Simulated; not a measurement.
# SnO: energy over volume and cell shape, part 3 of 4

A grid of calculations on SnO (P4/nmm, No. 129; 4 atoms in the cell), to see where the energy is lowest and how it rises around there.

DFT LDA, scalar-relativistic, plane waves, PAW. Earlier steps stand in the parts before.

**4. Second relaxation, mesh chosen anew**

Input file input.yaml:

```yaml
crystal:
  lattice:
    - [3.7667458455, 0.0, 0.0]
    - [0.0, 3.7667458455, 0.0]
    - [0.0, 0.0, 4.6577412522]
  atoms:
    - { symbol: Sn, position: [0.0, 0.5, 0.2453313332] }
    - { symbol: Sn, position: [0.5, 0.0, 0.7546686668] }
    - { symbol: O, position: [0.0, 0.0, 0.0] }
    - { symbol: O, position: [0.5, 0.5, 0.0] }
basis:
  ecutwfc: 520.0
kpoints:
  mp_grid: { grid: [12, 12, 10] }
hamiltonian:
  xc: lda
  pseudopotentials: { kind: paw, paw: { folder: soft_1 } }
scf:
  occupations: { method: gaussian, width: 0.1 }
output:
  forces: true
  stress: true
  eigenvalues: true
  write_density: true
  write_potential: true
  elf: true
  volumetric_format: npy
relax:
  adjacent_minimum: "off"
  f_tol: 0.005
  max_steps: 80
  cell: { stress_tol: 0.05 }
```

Command:

```
dft run input.yaml --threads 1 --pin off --max-ram 2048MiB --backend cpu --events-out ev --progress --plain --runs-dir out
```

Output:

```text
Warning: <dir> the record states the generating functional pbe (its physics header spells it `PBE`), which answers neither for hamiltonian.xc's functional nor for the lda family's — results may be inconsistent (PPs are generated against a specific XC)
Warning: <dir> the record states the generating functional pbe (its physics header spells it `PBE`), which answers neither for hamiltonian.xc's functional nor for the lda family's — results may be inconsistent (PPs are generated against a specific XC)
Warning: RAYON_NUM_THREADS=1 ignored (pool sized by the plan → 1); use --threads N
[... 7 set-up lines as earlier in the session ...]
Crystal: 4 atoms, lattice volume = 66.086 Å³
Basis set: ecut = 520 eV, 1765 PW (Γ)
Bands: 24, of which v1, the nominal top of the filled ones, is band 20 counted from 1 (19 counted from 0)
[... 1 set-up line as earlier in the session ...]
Space group: P4/nmm (ITA 129), of the structure as read, at distance tolerance 4.0e-5 Å
k-points: 168 of 1440
[... 7 set-up lines as earlier in the session ...]
Initial density: superposition of atomic densities (chi_scale 0.1, normalization cell, long waves kept (reshape's long-wave potential 0.13 eV rms))
[... 2 set-up lines as earlier in the session ...]
SCF iter   1: F=—  HF=-12870.627313 eV  |F-HF|=—  |Δ(HF+E_count)|=         —  Δρ=5.19e-2  dr2=2.41e0  ethr=3.10e-3  ⟨swp⟩=5.8  Hψ=18849  notcnv=0
preconditioner: auto → Kerker (q_TF=auto, 2.509 Å⁻¹)  [metal: Δε(μ)=0.040 eV  Ē_g=18.461 eV  σ=0.100 eV  W_gap=0.22  n_scr=18 (ndim 8)  ℏωp=28.9 eV  f_vac=0.000  D(μ)=0.34/eV (n_scr^D=0)]
SCF iter   2: F=—  HF=-12870.203380 eV  |F-HF|=—  |Δ(HF+E_count)|=   4.24e-1  Δρ=2.56e-2  dr2=7.56e-1  ethr=3.10e-3  ⟨swp⟩=3.7  Hψ=9520  notcnv=0
SCF iter   3: F=—  HF=-12870.033328 eV  |F-HF|=—  |Δ(HF+E_count)|=   1.70e-1  Δρ=1.49e-2  dr2=2.27e-1  ethr=1.89e-3  ⟨swp⟩=3.6  Hψ=8174  notcnv=0
SCF iter   4: F=—  HF=-12869.984639 eV  |F-HF|=—  |Δ(HF+E_count)|=   4.87e-2  Δρ=5.20e-3  dr2=2.55e-2  ethr=5.67e-4  ⟨swp⟩=2.9  Hψ=8286  notcnv=0
SCF iter   5: F=—  HF=-12869.978070 eV  |F-HF|=—  |Δ(HF+E_count)|=   6.57e-3  Δρ=1.43e-3  dr2=2.63e-3  ethr=6.37e-5  ⟨swp⟩=2.1  Hψ=6905  notcnv=0
SCF iter   6: F=—  HF=-12869.977869 eV  |F-HF|=—  |Δ(HF+E_count)|=   2.01e-4  Δρ=6.12e-4  dr2=3.90e-4  ethr=6.56e-6  ⟨swp⟩=2.8  Hψ=7241  notcnv=0
SCF iter   7: F=—  HF=-12869.977787 eV  |F-HF|=—  |Δ(HF+E_count)|=   8.23e-5  Δρ=1.93e-4  dr2=3.61e-5  ethr=9.76e-7  ⟨swp⟩=2.3  Hψ=7236  notcnv=0
SCF iter   8: F=—  HF=-12869.977785 eV  |F-HF|=—  |Δ(HF+E_count)|=   2.28e-6  Δρ=7.13e-5  dr2=2.74e-6  ethr=9.03e-8  ⟨swp⟩=3.0  Hψ=7405  notcnv=0
SCF iter   9: F=—  HF=-12869.977784 eV  |F-HF|=—  |Δ(HF+E_count)|=   2.34e-7  Δρ=2.53e-5  dr2=3.65e-7  ethr=6.86e-9  ⟨swp⟩=2.0  Hψ=7287  notcnv=0
SCF iter  10: F=-12869.977784 eV  HF=-12869.977784 eV  |F-HF|=5.27e-9  |Δ(HF+E_count)|=   5.53e-8  Δρ=4.33e-6  dr2=1.22e-8  ethr=2.50e-10  ⟨swp⟩=11.1  Hψ=33590  notcnv=0
SCF 1 converged in 10 iterations: F = -12869.977784 eV  dr2 = 1.22e-8
relax step   1: F+E_penalty+E_count = -12869.97778436 eV  Δ(F+E_penalty+E_count) = +0.000e0 eV  max|allowed force component| = 1.085e-2 eV/Å  Δτ_max = 0.0000 Å  P = -0.011 GPa  Ω = 66.086 Å³  (10 SCF iters, dr2 threshold 1.00e-7 eV, accepted)
Crystal: 4 atoms, lattice volume = 65.950 Å³
Basis set: ecut = 520 eV, 1745 PW (Γ)
[... 2 set-up lines as earlier in the session ...]
iter 1 solved again at ethr=1.25e-7 eV; its pass at ethr=3.10e-3 eV (dr2=5.01e-5 eV) is discarded
SCF iter   1: F=—  HF=-12869.977789 eV  |F-HF|=—  |Δ(HF+E_count)|=         —  Δρ=3.02e-4  dr2=5.47e-5  ethr=1.25e-7  ⟨swp⟩=3.0  Hψ=22123  notcnv=0
preconditioner: auto → Resta (q_TF=auto, 2.510 Å⁻¹)  ε∞=3.5  [insulator: Δε(μ)=0.105 eV  Ē_g=18.160 eV  σ=0.100 eV  W_gap=0.50  n_scr=18 (ndim 8)  ℏωp=28.9 eV  f_vac=0.006  D(μ)=0.22/eV (n_scr^D=0)  ε∞_Penn≈3.5]
SCF iter   2: F=—  HF=-12869.977778 eV  |F-HF|=—  |Δ(HF+E_count)|=   1.15e-5  Δρ=1.33e-4  dr2=9.77e-6  ethr=1.25e-7  ⟨swp⟩=2.4  Hψ=7309  notcnv=0
SCF iter   3: F=—  HF=-12869.977770 eV  |F-HF|=—  |Δ(HF+E_count)|=   7.89e-6  Δρ=2.80e-5  dr2=4.17e-7  ethr=2.44e-8  ⟨swp⟩=2.4  Hψ=6951  notcnv=0
SCF iter   4: F=—  HF=-12869.977771 eV  |F-HF|=—  |Δ(HF+E_count)|=   1.31e-6  Δρ=4.99e-6  dr2=1.20e-8  ethr=1.04e-9  ⟨swp⟩=2.6  Hψ=6633  notcnv=0
iter 5 did not close the SCF: its close was put off for the readings that it lacked (scf_convergence_deferred on its scf_iter line)
SCF iter   5: F=-12869.977771 eV  HF=-12869.977771 eV  |F-HF|=4.37e-11  |Δ(HF+E_count)|=   1.65e-9  Δρ=1.44e-6  dr2=1.27e-9  ethr=2.99e-11  ⟨swp⟩=2.5  Hψ=6950  notcnv=0
SCF iter   6: F=-12869.977771 eV  HF=-12869.977771 eV  |F-HF|=1.09e-11  |Δ(HF+E_count)|=  2.87e-10  Δρ=3.52e-7  dr2=6.16e-11  ethr=3.18e-12  ⟨swp⟩=5.9  Hψ=22812  notcnv=0
SCF 2 converged in 6 iterations: F = -12869.977771 eV  dr2 = 6.16e-11
relax step   2: F+E_penalty+E_count = -12869.97777136 eV  Δ(F+E_penalty+E_count) = +1.301e-5 eV  max|allowed force component| = 2.088e-2 eV/Å  Δτ_max = 0.0032 Å  P = -0.013 GPa  Ω = 65.950 Å³  energy of the carried Pulay correction = +7.983e-6 eV  (6 SCF iters, dr2 threshold 7.35e-9 eV, rejected (line search))
Crystal: 4 atoms, lattice volume = 66.030 Å³
Basis set: ecut = 520 eV, 1749 PW (Γ)
iter 1 solved again at ethr=4.53e-8 eV; its pass at ethr=3.10e-3 eV (dr2=1.81e-5 eV) is discarded
SCF iter   1: F=—  HF=-12869.977808 eV  |F-HF|=—  |Δ(HF+E_count)|=         —  Δρ=1.83e-4  dr2=1.96e-5  ethr=4.53e-8  ⟨swp⟩=3.0  Hψ=22067  notcnv=0
preconditioner: auto → Resta (q_TF=auto, 2.510 Å⁻¹)  ε∞=3.5  [insulator: Δε(μ)=0.124 eV  Ē_g=18.164 eV  σ=0.100 eV  W_gap=0.56  n_scr=18 (ndim 8)  ℏωp=28.9 eV  f_vac=0.006  D(μ)=0.21/eV (n_scr^D=0)  ε∞_Penn≈3.5]
SCF iter   2: F=—  HF=-12869.977807 eV  |F-HF|=—  |Δ(HF+E_count)|=   1.66e-6  Δρ=8.10e-5  dr2=3.50e-6  ethr=4.53e-8  ⟨swp⟩=2.4  Hψ=7315  notcnv=0
SCF iter   3: F=—  HF=-12869.977802 eV  |F-HF|=—  |Δ(HF+E_count)|=   4.03e-6  Δρ=1.70e-5  dr2=1.54e-7  ethr=8.75e-9  ⟨swp⟩=2.5  Hψ=7025  notcnv=0
SCF iter   4: F=—  HF=-12869.977802 eV  |F-HF|=—  |Δ(HF+E_count)|=   3.14e-8  Δρ=3.00e-6  dr2=4.36e-9  ethr=3.84e-10  ⟨swp⟩=2.7  Hψ=6692  notcnv=0
SCF iter   5: F=—  HF=-12869.977802 eV  |F-HF|=—  |Δ(HF+E_count)|=  6.13e-10  Δρ=8.65e-7  dr2=4.61e-10  ethr=1.09e-11  ⟨swp⟩=2.5  Hψ=6807  notcnv=0
SCF iter   6: F=-12869.977802 eV  HF=-12869.977802 eV  |F-HF|=7.28e-12  |Δ(HF+E_count)|=  1.06e-10  Δρ=2.13e-7  dr2=2.33e-11  ethr=1.00e-12  ⟨swp⟩=5.5  Hψ=22193  notcnv=0
SCF 3 converged in 6 iterations: F = -12869.977802 eV  dr2 = 2.33e-11
relax step   3: F+E_penalty+E_count = -12869.97780244 eV  Δ(F+E_penalty+E_count) = -1.808e-5 eV  max|allowed force component| = 8.827e-4 eV/Å  Δτ_max = 0.0012 Å  P = -0.006 GPa  Ω = 66.030 Å³  energy of the carried Pulay correction = +3.296e-6 eV  (6 SCF iters, accepted)
[... 1 set-up line as earlier in the session ...]
iter 1 solved again at ethr=1.02e-7 eV; its pass at ethr=3.10e-3 eV (dr2=4.09e-5 eV) is discarded
SCF iter   1: F=—  HF=-12869.977799 eV  |F-HF|=—  |Δ(HF+E_count)|=         —  Δρ=9.13e-7  dr2=6.43e-10  ethr=1.02e-7  ⟨swp⟩=3.6  Hψ=31176  notcnv=0
eigensolver tolerance schedule: the retry pair's looser diagonalisation over-reported the residual by 63683.37 of it (diagonalisation noise at an unbounded share of the residual, at the tolerance the schedule requests for it); recorded, not acted on — ethr = c·dr2/N_el stays at c = 1.0e-1
preconditioner: auto → Resta (q_TF=auto, 2.510 Å⁻¹)  ε∞=3.5  [insulator: Δε(μ)=0.122 eV  Ē_g=18.163 eV  σ=0.100 eV  W_gap=0.56  n_scr=18 (ndim 8)  ℏωp=28.9 eV  f_vac=0.006  D(μ)=0.21/eV (n_scr^D=0)  ε∞_Penn≈3.5]
SCF iter   2: F=—  HF=-12869.977799 eV  |F-HF|=—  |Δ(HF+E_count)|=   4.87e-7  Δρ=5.86e-7  dr2=2.50e-10  ethr=1.61e-12  ⟨swp⟩=4.1  Hψ=10606  notcnv=0
SCF iter   3: F=—  HF=-12869.977799 eV  |F-HF|=—  |Δ(HF+E_count)|=  4.37e-11  Δρ=3.41e-7  dr2=8.76e-11  ethr=1.00e-12  ⟨swp⟩=1.0  Hψ=4032  notcnv=0
iter 4 did not close the SCF: its close was put off for the readings that it lacked (scf_convergence_deferred on its scf_iter line)
SCF iter   4: F=-12869.977799 eV  HF=-12869.977799 eV  |F-HF|=1.82e-12  |Δ(HF+E_count)|=  1.82e-11  Δρ=5.57e-8  dr2=1.32e-12  ethr=1.00e-12  ⟨swp⟩=1.0  Hψ=4034  notcnv=0
iter 5 did not close the SCF: its close was put off for the readings that it lacked (scf_convergence_deferred on its scf_iter line)
SCF iter   5: F=-12869.977799 eV  HF=-12869.977799 eV  |F-HF|=5.46e-12  |Δ(HF+E_count)|=    0.00e0  Δρ=5.93e-8  dr2=3.49e-12  ethr=1.00e-12  ⟨swp⟩=1.0  Hψ=4032  notcnv=0  recentre
iter 6 did not close the SCF: its close was put off for the readings that it lacked (scf_convergence_deferred on its scf_iter line)
SCF iter   6: F=-12869.977799 eV  HF=-12869.977799 eV  |F-HF|=1.82e-12  |Δ(HF+E_count)|=  3.64e-12  Δρ=3.09e-8  dr2=9.31e-13  ethr=1.00e-12  ⟨swp⟩=1.0  Hψ=4032  notcnv=0
iter 7 did not close the SCF: its close was put off for the readings that it lacked (scf_convergence_deferred on its scf_iter line)
SCF iter   7: F=-12869.977799 eV  HF=-12869.977799 eV  |F-HF|=7.28e-12  |Δ(HF+E_count)|=  3.64e-12  Δρ=1.96e-8  dr2=4.45e-13  ethr=1.00e-12  ⟨swp⟩=1.0  Hψ=4032  notcnv=0
SCF iter   8: F=-12869.977799 eV  HF=-12869.977799 eV  |F-HF|=0.00e0  |Δ(HF+E_count)|=    0.00e0  Δρ=1.29e-8  dr2=1.93e-13  ethr=1.00e-12  ⟨swp⟩=4.0  Hψ=14768  notcnv=0
SCF 4 converged in 8 iterations: F = -12869.977799 eV  dr2 = 1.93e-13
relax step   4: F+E_penalty+E_count = -12869.97779913 eV  Δ(F+E_penalty+E_count) = +3.316e-6 eV  max|allowed force component| = 8.761e-4 eV/Å  Δτ_max = 0.0000 Å  P = -0.006 GPa  Ω = 66.030 Å³  stress off target by 7.43e-3 GPa  SCF on the basis re-selected at this cell (its energy is not comparable with the rows above)  (8 SCF iters)
basis re-selected at this cell: Δ(F+E_penalty+E_count) = +3.316e-6 eV, ΔP = +0.000 GPa vs the last step (what re-selecting the basis moved, of the pressure what is left beyond the Pulay correction that the steps carried, after the strain that the cell walked since its last selection, with what the two solves' SCF thresholds leave and, on support functions, any second-order correction that the steps lacked; it is no measure of the basis error at this ecutwfc). This SCF's stress stands 7.43e-3 GPa from its target on what of the cell is left free (relax.cell.stress_tol is 5.00e-2 GPa) and its largest allowed force component is 8.76e-4 eV/Å (relax.f_tol is 5.00e-3 eV/Å): within both
SCF converged after 8 iterations
Free energy (F): -12869.977799 eV
Harris-Foulkes:  -12869.977799 eV  (|F-HF|=0.00e0)
Internal energy: -12869.976766 eV  (E = F + TS)
E sigma→0 (E₀):  -12869.977282 eV
Entropy (-TS):   -0.001033 eV (-0.258 meV/atom)
Fermi energy:    10.590775 eV
--- Per-component energies (eV) ---
  E_band       = -163.594980
  E_kinetic    = 674.671313
  E_local      = -2819.859707  (includes V_loc(G=0)·N_el)
  E_nonlocal   = 408.732953
  E_hartree    = 1327.942639
  E_xc         = -391.658549
  E_vxc        = -344.385109  (∫ρ·V_xc dr)
  E_paw        = -8753.825819  (= ΣΔE_a)
  E_vpaw       = -738.640298  (= ΣTr[D̂ρ^β])
  E_aug_tail   = 0.000586  (compensation charges beyond the density's cutoff)
  E_ewald      = -3317.023805
  E_core_change = 1.043625  (= ΣΔE_core)
  E_smearing   = -0.001033  (= −TS)
  E_closure    = 0.000000  (closes the sum)
  Σ components = -12869.977799   (vs F -12869.977799, Δ=0.00e0)
--- Forces (eV/Å), atoms counted from 1 ---
  atom   1  Sn     0.00000000     0.00000000    -0.00087615
  atom   2  Sn     0.00000000     0.00000000     0.00087615
  atom   3  O      0.00000000     0.00000000     0.00000000
  atom   4  O      0.00000000     0.00000000     0.00000000
  max |Σ_I F_I| component: 0.00e0 eV/Å
--- Stress (GPa, compression-positive) ---
       -0.007428       0.000000       0.000000
        0.000000      -0.007428       0.000000
        0.000000       0.000000      -0.004250
  P = ⅓ Tr σ = -0.0064 GPa (-0.064 kbar)
--- Band table (eV; the first three rows and the last of 168) ---
  k-point 0: bands = ["-11.4639", "-10.9863", "-10.9863", "-10.9729", "-10.9225", "-10.9215", "-10.8518", "-10.8498", "-10.8278", "-10.8278", "-9.7587", "-6.7727", "2.6889", "3.5217", "3.9778", "3.9778", "6.9209", "7.2321", "7.2321", "10.5444", "12.8684", "15.0797", "15.0797", "15.2117"]
  k-point 1: bands = ["-11.4614", "-10.9832", "-10.9832", "-10.9755", "-10.9208", "-10.9199", "-10.8534", "-10.8515", "-10.8314", "-10.8314", "-9.7530", "-6.7728", "2.2507", "3.9924", "3.9924", "4.0690", "6.9121", "7.2306", "7.2306", "10.4944", "12.6723", "14.7108", "14.7108", "15.2502"]
  k-point 2: bands = ["-11.4547", "-10.9823", "-10.9744", "-10.9744", "-10.9159", "-10.9150", "-10.8580", "-10.8564", "-10.8417", "-10.8417", "-9.7379", "-6.7731", "1.6785", "4.0313", "4.0313", "4.9663", "6.8893", "7.2264", "7.2264", "10.2760", "12.3138", "14.1252", "14.1252", "15.0905"]
  k-point 167: bands = ["-11.3741", "-11.3741", "-10.9312", "-10.9312", "-10.9012", "-10.9012", "-10.8800", "-10.8800", "-10.8268", "-10.8268", "-7.7466", "-7.7466", "1.2131", "1.2131", "4.5966", "4.5966", "7.6021", "7.6021", "7.9233", "7.9233", "12.8062", "12.8062", "14.9071", "14.9071"]
--- Relaxed structure (3 steps of the walk, 2 accepted, 1 SCFs on fresh bases) ---
  F+E_penalty+E_count = -12869.97779913 eV   max|allowed force component| = 8.761e-4 eV/Å   (the final SCF, on the basis selected at the relaxed cell)
  cell:  # Å, volume = 66.0297 Å³
    - [3.7657594054077923, 0.0, 0.0]
    - [0.0, 3.7657594054077923, 0.0]
    - [0.0, 0.0, 4.6562290729249325]
  atoms:
    - { symbol: Sn, position: [9.362147586038567e-39, 0.5, 0.2455950842005608] }
    - { symbol: Sn, position: [0.5, 3.9008948275160694e-39, 0.7544049157994391] }
    - { symbol: O, position: [-3.120715862012856e-39, 7.80178965503214e-40, -1.1370978034821672e-34] }
    - { symbol: O, position: [0.5, 0.5, 5.168626379464396e-35] }
```

Run time: 80 s. Hardware: 1 thread of AMD EPYC 7R43 (Zen 3), shared host; peak memory 0.6 GiB.

The steps of the relaxation:

```csv
step,energy from step 1 (eV/cell),largest force component (eV/Å),pressure (GPa),volume (Å³)
1,0.0000,0.0108,-0.01,66.09
2,0.0000,0.0209,-0.01,65.95
3,0.0000,0.0009,-0.01,66.03
4,0.0000,0.0009,-0.01,66.03
```

Step 1 is the start. Step 4 repeats the geometry before it on a plane-wave basis chosen anew for that cell, so its energy need not be comparable with the rows above. Step 2 was tried and not accepted.

|  | before | after | change |
| --- | --- | --- | --- |
| a (Å) | 3.767 | 3.766 | 0.0 % |
| b (Å) | 3.767 | 3.766 | 0.0 % |
| c (Å) | 4.658 | 4.656 | 0.0 % |
| volume (Å³/atom) | 16.52 | 16.51 | -0.1 % |
| shortest distance (Å) | 2.203 | 2.203 | 0.0 % |
| space group (0.01 Å) | P4/nmm | P4/nmm | same |

The run keeps the 16 symmetry operations of the start, so it could not have lowered the symmetry.

Density in a lattice plane of the grid's cell (edges 3.77 and 4.66 Å, at 0.000 of the third edge), which holds Sn and O.

Ten even steps from ' ' (0.03 e/Å³) to '@' (12.30 e/Å³):
```
++==--..                          ..--==
::::..          ....::....          ..::
..            ..--==++==--..            
            ..--++##%%##++--..          
            ..--**%%@@%%**--..          
            ..::++##%%##++::..          
              ..::======::..            
                ..........              
                                        
                                        
                                        
                                        
                                        
                                        
                                        
                                        
..                                      
::::..                              ..::
++==::..                          ..::==
##**--..                          ..--**
```
Columns run along the first of these edges and rows up along the second, over one cell in 20 and 20 even steps from the bottom left corner. Atoms in the plane (fractional): Sn at (0.50, 0.75), O at (1.00, 1.00).

ELF in the same plane.

Ten even steps from ' ' (0.00) to '@' (0.82):
```
**##@@@@%%++::::::::::::::::::++%%@@@@##
@@@@@@@@**--::::::::..::::::::--**@@@@@@
@@@@%%**==::::::..      ..::::::==**%%@@
##**++--::::::..          ..::::::--++**
----::::::--::..          ..::--::::::--
......::------..          ..------::....
    ..--======--..      ..--======--..  
    ..--++++++====--::--====++++++--..  
    ..--++******++++++++++******++--..  
    ..::==**##################**==::..  
      ..::==**##%%%%%%%%%%##**==::..    
        ....--==**######**==--....      
            ....::------::....          
......              ..              ....
----::....                      ....::--
##****==--..                  ..--==****
@@@@%%##++--..              ..--++##%%@@
@@@@@@@@##++::..          ..::++##@@@@@@
**##@@@@@@**--..............--**@@@@@@##
--++%%@@@@**--..............--**@@@@%%++
```
Columns run along the first of these edges and rows up along the second, over one cell in 20 and 20 even steps from the bottom left corner. Atoms in the plane (fractional): Sn at (0.50, 0.75), O at (1.00, 1.00).

Both are smooth fields of the valence electrons: close to the nuclei they are not physical.

The highest ELF values outside the cores: 0.83 in the shell around O, 0.6 Å from O; 0.72 beside Sn, off the lines to its neighbours, 1.4 Å from Sn.

**5. Reference cell**

Input file input.yaml:

```yaml
crystal:
  lattice:
    - [3.7657594054, 0.0, 0.0]
    - [0.0, 3.7657594054, 0.0]
    - [0.0, 0.0, 4.6562290729]
  atoms:
    - { symbol: Sn, position: [0.0, 0.5, 0.2455950842] }
    - { symbol: Sn, position: [0.5, 0.0, 0.7544049158] }
    - { symbol: O, position: [0.0, 0.0, 0.0] }
    - { symbol: O, position: [0.5, 0.5, 0.0] }
basis:
  ecutwfc: 520.0
kpoints:
  mp_grid: { grid: [12, 12, 10] }
hamiltonian:
  xc: lda
  pseudopotentials: { kind: paw, paw: { folder: soft_1 } }
scf:
  occupations: { method: gaussian, width: 0.15 }
output:
  forces: true
  stress: true
  eigenvalues: true
```

Command:

```
dft run input.yaml --threads 1 --pin off --max-ram 2048MiB --backend cpu --events-out ev --progress --plain --runs-dir out
```

Output (excerpt; [...] marks lines left out):

```text
Warning: <dir> the record states the generating functional pbe (its physics header spells it `PBE`), which answers neither for hamiltonian.xc's functional nor for the lda family's — results may be inconsistent (PPs are generated against a specific XC)
[...]
Warning: RAYON_NUM_THREADS=1 ignored (pool sized by the plan → 1); use --threads N
[...]
[... 4 set-up lines as earlier in the session ...]
[...]
Entropy (-TS):   -0.002411 eV (-0.603 meV/atom)
Fermi energy:    10.611207 eV
[...]
--- Forces (eV/Å), atoms counted from 1 ---
  atom   1  Sn     0.00000000     0.00000000     0.00532328
  atom   2  Sn     0.00000000     0.00000000    -0.00532328
  atom   3  O      0.00000000     0.00000000    -0.00000000
  atom   4  O      0.00000000     0.00000000     0.00000000
[...]
--- Stress (GPa, compression-positive) ---
       -0.037895       0.000000       0.000000
        0.000000      -0.037895       0.000000
        0.000000       0.000000      -0.001073
  P = ⅓ Tr σ = -0.0256 GPa (-0.256 kbar)
--- Band table (eV; the first three rows and the last of 168) ---
[... band rows left out ...]
[...]
```

It took 20 s on 1 thread of AMD EPYC 7R43 (Zen 3), shared host; peak memory 0.55 GiB.

**6. Setting up the map**

The energy is mapped over volume and the cell's shape.

The axes are (1) volume per atom: 5 values from 14.53 to 18.49 Å³; (2) c/a of the conventional cell: 5 values from 1.031 to 1.483.

Nothing else is relaxed (fractional coordinates fixed). Energies count from the relaxed crystal. Points are written as (first, second).

Below, 8 of the grid's runs; all are launched alike.

**7. Point (18.49 Å³, 1.483)**

input.yaml: that of step 5 with these lines changed.

```diff
@@ -2,5 +2,5 @@
   lattice:
-    - [3.7657594054, 0.0, 0.0]
-    - [0.0, 3.7657594054, 0.0]
-    - [0.0, 0.0, 4.6562290729]
+    - [3.6805013019, 0.0, 0.0]
+    - [0.0, 3.6805013019, 0.0]
+    - [0.0, 0.0, 5.4592875811]
   atoms:
```

Command:

```
dft run input.yaml --threads 1 --pin off --max-ram 2048MiB --backend cpu --events-out ev --progress --plain --runs-dir out
```

Output (excerpt; [...] marks lines left out):

```text
Warning: <dir> the record states the generating functional pbe (its physics header spells it `PBE`), which answers neither for hamiltonian.xc's functional nor for the lda family's — results may be inconsistent (PPs are generated against a specific XC)
[...]
Warning: RAYON_NUM_THREADS=1 ignored (pool sized by the plan → 1); use --threads N
[...]
[... 4 set-up lines as earlier in the session ...]
[...]
Entropy (-TS):   -0.001444 eV (-0.361 meV/atom)
Fermi energy:    8.753800 eV
[...]
--- Forces (eV/Å), atoms counted from 1 ---
  atom   1  Sn     0.00000000     0.00000000    -2.86010404
  atom   2  Sn     0.00000000     0.00000000     2.86010404
  atom   3  O      0.00000000     0.00000000     0.00000000
  atom   4  O      0.00000000     0.00000000     0.00000000
[...]
--- Stress (GPa, compression-positive) ---
       -2.736855       0.000000       0.000000
        0.000000      -2.736855       0.000000
        0.000000       0.000000     -18.544714
  P = ⅓ Tr σ = -8.0061 GPa (-80.061 kbar)
--- Band table (eV; the first three rows and the last of 168) ---
[... band rows left out ...]
[...]
```

Wall time 24 s (1 thread of AMD EPYC 7R43 (Zen 3), shared host); peak memory 0.59 GiB.

On the map this point reads 153 meV/atom.

(Continued in part 4 of 4.)
